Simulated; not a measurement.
# C2H7BSSi: a spread of methods and bases, part 2 of 2

Gaussian basis; the settings change from run to run.

**7. wB97X-V/def2-TZVPD**

Options: atoms shaken by 0.15 Å.

File in.yaml:

```yaml
crystal:
  periodic: [false, false, false]
  atoms:
    - {symbol: Si, position_ang: [-1.339201, 0.841420, 1.044092]}
    - {symbol: C, position_ang: [0.532435, 0.263255, 0.685962]}
    - {symbol: B, position_ang: [0.577490, -1.027086, -0.756749]}
    - {symbol: C, position_ang: [0.818146, -0.457825, -1.965189]}
    - {symbol: S, position_ang: [-0.514257, -0.233713, -2.470720]}
    - {symbol: H, position_ang: [-1.134129, 1.662020, 2.149680]}
    - {symbol: H, position_ang: [-1.339420, 1.640329, -0.006539]}
    - {symbol: H, position_ang: [-2.223667, -0.229501, 1.250345]}
    - {symbol: H, position_ang: [1.290333, 0.902658, 0.584444]}
    - {symbol: H, position_ang: [0.884095, -0.435451, 1.706057]}
    - {symbol: H, position_ang: [0.145475, -1.902881, -0.260980]}
    - {symbol: H, position_ang: [1.992812, -0.422988, -2.629119]}
basis:
  gaussian: {orbitals: def2-TZVPD}
hamiltonian: {xc: {name: wB97X-V}}
```

Started as:

```console
$ dft run in.yaml --threads 4 --pin off --events-out ev --progress --plain --max-ram 10444MiB
```

Log:

```text
Functional definition: wB97X-V
  name "wB97X-V"
  cite "Mardirossian & Head-Gordon, Phys. Chem. Chem. Phys. 16, 9904 (2014) doi:10.1039/C3CP54374A"
  cite "Becke, J. Chem. Phys. 107, 8554 (1997) doi:10.1063/1.475007"
  cite "Vydrov & Van Voorhis, J. Chem. Phys. 133, 244103 (2010) doi:10.1063/1.3521275"
  parameter omega = 0.3/bohr
  parameter cx = 0.167
  parameter cx1 = 0.603
  parameter cx2 = 1.194
  parameter css0 = 0.556
  parameter css1 = -0.257
  parameter cos0 = 1.219
  parameter cos1 = -1.850
  parameter b = 6.0
  parameter c = 0.01
  exchange = spin_sum(e_x_unif_sr(omega)*poly(b97_u_x, 1 - cx, cx1, cx2)) + cx*exact_x_sr(omega) + exact_x_lr(omega)
  correlation = spin_sum(e_c_pw_same_spin*poly(b97_u_same, css0, css1))
      + integral(e_c_pw_opposite_spin*poly(b97_u_opposite, cos0, cos1)) + vv10(b, c)
1450 factors; their error is unknown
532 factors; integrals over basis functions are off by at most 2.7e-5 eV
mean field evaluation 1: about -21564.1532 eV, gradient 4.5e1 eV
mean field evaluation 2: about -21564.3525 eV, gradient 4.4e1 eV
mean field evaluation 4: about -21569.2497 eV, gradient 2.0e0 eV
mean field evaluation 8: about -21569.2674 eV, gradient 6.3e-2 eV
mean field evaluation 16: about -21569.2734 eV, gradient 3.3e-4 eV
mean field -21569.27335726 eV, -792.6561757007 hartree, gradient 3.5e-5 eV, S^2 0.000000; 0 other end points of the search recorded, 0 dependent functions left out
reference -21569.27335400 eV, -792.6561755811 hartree; 27, 27 occupied and 236, 236 virtual orbitals, 1450 factors
Total energy: -21569.27335400 eV, -792.6561755811 hartree
```

It took 6 s on 4 threads of Intel Xeon 6975P-C, shared host; peak memory 0.87 GiB.

**8. BHLYP/def2-mTZVP**

Set apart from the defaults: D3(BJ) dispersion, the search for lower states set to full.

File in.yaml:

```yaml
crystal:
  periodic: [false, false, false]
  atoms:
    - {symbol: Si, position_ang: [-1.069621, 0.809329, 1.031967]}
    - {symbol: C, position_ang: [0.623720, 0.016923, 0.762678]}
    - {symbol: B, position_ang: [0.573231, -0.985309, -0.419048]}
    - {symbol: C, position_ang: [0.869616, -0.565731, -1.869683]}
    - {symbol: S, position_ang: [-0.560677, -0.131365, -2.493559]}
    - {symbol: H, position_ang: [-1.049315, 1.546482, 2.326177]}
    - {symbol: H, position_ang: [-1.379396, 1.774777, -0.051351]}
    - {symbol: H, position_ang: [-2.132592, -0.225618, 1.092418]}
    - {symbol: H, position_ang: [1.333680, 0.838862, 0.629467]}
    - {symbol: H, position_ang: [0.841535, -0.502359, 1.701434]}
    - {symbol: H, position_ang: [0.228042, -2.119378, -0.238438]}
    - {symbol: H, position_ang: [1.798678, -0.511711, -2.438062]}
basis:
  gaussian: {orbitals: def2-mTZVP}
hamiltonian: {xc: {name: BHLYP}, dispersion: d3bj}
scf: {lower_state_search: full}
```

Same command.

Log:

```text
Functional definition: BHLYP
  name "BHLYP"
  cite "Becke, J. Chem. Phys. 98, 1372 (1993) doi:10.1063/1.464304"
  cite "Becke, Phys. Rev. A 38, 3098 (1988) doi:10.1103/PhysRevA.38.3098"
  cite "Lee, Yang & Parr, Phys. Rev. B 37, 785 (1988) doi:10.1103/PhysRevB.37.785"
  parameter a = 0.5
  exchange = (1 - a)*b88_x + a*exact_x
  correlation = lyp_c
1485 factors; their error is unknown
mean field evaluation 1: about -21569.1170 eV, gradient 5.0e1 eV
mean field evaluation 2: about -21567.0240 eV, gradient 5.5e1 eV
mean field evaluation 4: about -21575.1911 eV, gradient 4.3e0 eV
mean field evaluation 8: about -21575.2373 eV, gradient 5.2e-2 eV
mean field evaluation 16: about -21575.4988 eV, gradient 6.1e-5 eV
mean field -21575.49884533 eV, -792.8849581676 hartree, gradient 6.1e-5 eV, S^2 0.000000; 0 other end points of the search recorded, 0 dependent functions left out
reference -21575.49904626 eV, -792.8849655514 hartree; 27, 27 occupied and 95, 95 virtual orbitals, 1485 factors
Total energy: -21575.95086381 eV, -792.9015695402 hartree
```

Wall time 0.8 s (4 threads of Intel Xeon 6975P-C, shared host); peak memory 0.27 GiB.

**9. BLYP/def2-SVP**

Options: D3(BJ) dispersion.

Edit in.yaml of step 8 so:

```diff
@@ -16,4 +16,3 @@
 basis:
-  gaussian: {orbitals: def2-mTZVP}
-hamiltonian: {xc: {name: BHLYP}, dispersion: d3bj}
-scf: {lower_state_search: full}
+  gaussian: {orbitals: def2-SVP}
+hamiltonian: {xc: {name: BLYP}, dispersion: d3bj}
```

Same command.

Log:

```text
Functional definition: BLYP
  name "BLYP"
  cite "Becke, Phys. Rev. A 38, 3098 (1988) doi:10.1103/PhysRevA.38.3098"
  cite "Lee, Yang & Parr, Phys. Rev. B 37, 785 (1988) doi:10.1103/PhysRevB.37.785"
  parameter beta = 0.0042
  parameter a = 0.04918
  parameter b = 0.132
  parameter c = 0.2533
  parameter d = 0.349
  exchange = b88_x(beta = beta)
  correlation = lyp_c(a = a, b = b, c = c, d = d)
1277 factors; their error is unknown
mean field evaluation 1: about -21547.7679 eV, gradient 8.3e1 eV
mean field evaluation 2: about -21489.4280 eV, gradient 1.5e2 eV
mean field evaluation 4: about -21566.0962 eV, gradient 1.1e1 eV
mean field evaluation 8: about -21566.5007 eV, gradient 3.4e-1 eV
mean field evaluation 16: about -21566.4272 eV, gradient 2.8e-4 eV
mean field -21566.42722578 eV, -792.5515822980 hartree, gradient 2.7e-5 eV, S^2 0.000000; 0 other end points of the search recorded, 0 dependent functions left out
reference -21566.42758124 eV, -792.5515953609 hartree; 27, 27 occupied and 86, 86 virtual orbitals, 1277 factors
Total energy: -21567.11091450 eV, -792.5767073950 hartree
```

Run time: 0.6 s. Hardware: 4 threads of Intel Xeon 6975P-C, shared host.

**10. B97/6-31G**

Set apart from the defaults: coordinates scaled by 0.96, a point charge of 0.50 e beside it, high accuracy.

File in.yaml:

```yaml
crystal:
  periodic: [false, false, false]
  atoms:
    - {symbol: Si, position_ang: [-1.026836, 0.776956, 0.990688]}
    - {symbol: C, position_ang: [0.598771, 0.016246, 0.732171]}
    - {symbol: B, position_ang: [0.550302, -0.945896, -0.402286]}
    - {symbol: C, position_ang: [0.834831, -0.543102, -1.794895]}
    - {symbol: S, position_ang: [-0.538250, -0.126110, -2.393817]}
    - {symbol: H, position_ang: [-1.007343, 1.484622, 2.233130]}
    - {symbol: H, position_ang: [-1.324220, 1.703786, -0.049297]}
    - {symbol: H, position_ang: [-2.047288, -0.216594, 1.048722]}
    - {symbol: H, position_ang: [1.280333, 0.805307, 0.604288]}
    - {symbol: H, position_ang: [0.807873, -0.482265, 1.633376]}
    - {symbol: H, position_ang: [0.218920, -2.034603, -0.228901]}
    - {symbol: H, position_ang: [1.726731, -0.491243, -2.340539]}
basis:
  gaussian: {orbitals: 6-31G, point_charges: [{charge: 0.50, position_ang: [4.550, -0.217, 0.803]}]}
hamiltonian: {xc: {name: B97}}
accuracy: high
output: {forces: true}
```

The command is unchanged.

Log:

```text
Functional definition: B97
  name "B97"
  cite "Becke, J. Chem. Phys. 107, 8554 (1997) doi:10.1063/1.475007"
  parameter cx = 0.1943
  parameter cx0 = 0.8094
  parameter cx1 = 0.5073
  parameter cx2 = 0.7481
  parameter css0 = 0.1737
  parameter css1 = 2.3487
  parameter css2 = -2.4868
  parameter cos0 = 0.9454
  parameter cos1 = 0.7471
  parameter cos2 = -4.5961
  exchange = spin_sum(e_x_unif_s*poly(b97_u_x, cx0, cx1, cx2)) + cx*exact_x
  correlation = spin_sum(e_c_pw_same_spin*poly(b97_u_same, css0, css1, css2))
      + integral(e_c_pw_opposite_spin*poly(b97_u_opposite, cos0, cos1, cos2))
1779 factors; integrals over basis functions are off by at most 3.9e-9 eV
mean field evaluation 1: about -21561.2859 eV, gradient 5.4e1 eV
mean field evaluation 2: about -21552.2891 eV, gradient 7.3e1 eV
mean field evaluation 4: about -21568.5295 eV, gradient 6.2e0 eV
mean field evaluation 8: about -21568.8327 eV, gradient 1.4e-1 eV
mean field evaluation 16: about -21568.8327 eV, gradient 1.1e-5 eV
mean field -21568.83273402 eV, -792.6399830954 hartree, gradient 3.9e-8 eV, S^2 0.000000; 0 other end points of the search recorded, 0 dependent functions left out
the calculation of the forces begins
reference -21568.83273617 eV, -792.6399831741 hartree; 27, 27 occupied and 40, 40 virtual orbitals, 1779 factors
Total energy: -21568.83273617 eV, -792.6399831741 hartree
Atom 0 at    -1.026836     0.776956     0.990688 Å, force    -1.211134     0.539473     0.284629 eV/Å
Atom 1 at     0.598771     0.016246     0.732171 Å, force     0.919548    -0.165131     0.195866 eV/Å
Atom 2 at     0.550302    -0.945896    -0.402286 Å, force     0.218244    -1.054518     0.273447 eV/Å
Atom 3 at     0.834831    -0.543102    -1.794895 Å, force     4.342368    -1.158221     1.105611 eV/Å
Atom 4 at    -0.538250    -0.126110    -2.393817 Å, force    -5.783398     1.784005    -2.994365 eV/Å
Atom 5 at    -1.007343     1.484622     2.233130 Å, force     0.020798     0.777941     1.349133 eV/Å
Atom 6 at    -1.324220     1.703786    -0.049297 Å, force    -0.326462     1.021952    -1.098920 eV/Å
Atom 7 at    -2.047288    -0.216594     1.048722 Å, force    -1.100511    -1.053786     0.069336 eV/Å
Atom 8 at     1.280333     0.805307     0.604288 Å, force     1.270547     1.426472    -0.215184 eV/Å
Atom 9 at     0.807873    -0.482265     1.633376 Å, force     0.422621    -0.903149     1.602747 eV/Å
Atom 10 at     0.218920    -2.034603    -0.228901 Å, force    -0.373169    -1.254584     0.255670 eV/Å
Atom 11 at     1.726731    -0.491243    -2.340539 Å, force     1.597045     0.041563    -0.843075 eV/Å
Dipole moment:     0.240870     0.005935     0.107135 e Å
```

Wall time 5.5 s (4 threads of Intel Xeon 6975P-C, shared host); peak memory 0.51 GiB.

Largest force 6.753 eV/Å, dipole 1.27 D.

**11. The runs in one table**

```csv
level,charge,multiplicity,geometry,functions,energy (eV),time
wPBEh/def2-TZVP,0,1,relaxed,209,-21568.408,10 s
BLYP/def2-mTZVP,0,3,relaxed,122,-21574.175,3.3 s
wPBEh/def2-mTZVP,0,1,relaxed,122,-21567.661,0.9 s
B3LYP5/aug-cc-pVTZ,0,1,relaxed,399,-21574.158,45 s
wB97X-V/cc-pVDZ,0,1,relaxed,113,-21572.854,3 s
wB97X-V/def2-TZVPD,0,1,shaken,263,-21569.273,6 s
BHLYP/def2-mTZVP,0,1,relaxed,122,-21575.951,0.8 s
BLYP/def2-SVP,0,1,relaxed,113,-21567.111,0.6 s
B97/6-31G,0,1,"scaled, point charge",67,-21568.833,5.5 s
```

**12. Outcome**

This closing draws on all 2 parts.

| quantity | value |
| --- | --- |
| runs | 9 |
| quickest | BLYP/def2-SVP, 0.6 s |
| slowest | B3LYP5/aug-cc-pVTZ, 45 s |
| spread of total energies, same state and geometry | 8.8 eV |
| dipole, same state and geometry | 1.98 to 2.08 D |

What this shows: Run time spans a factor of 75, from BLYP/def2-SVP to B3LYP5/aug-cc-pVTZ. The jobs differ in tasks and options as well as level. Total energies at one charge and spin differ by 9 eV between levels, so only differences within one level mean anything. At the PBE0-D4/def2-TZVP geometry and in the same state, the sound runs without point charges leave forces up to 0.62 eV/Å (B3LYP5/aug-cc-pVTZ).
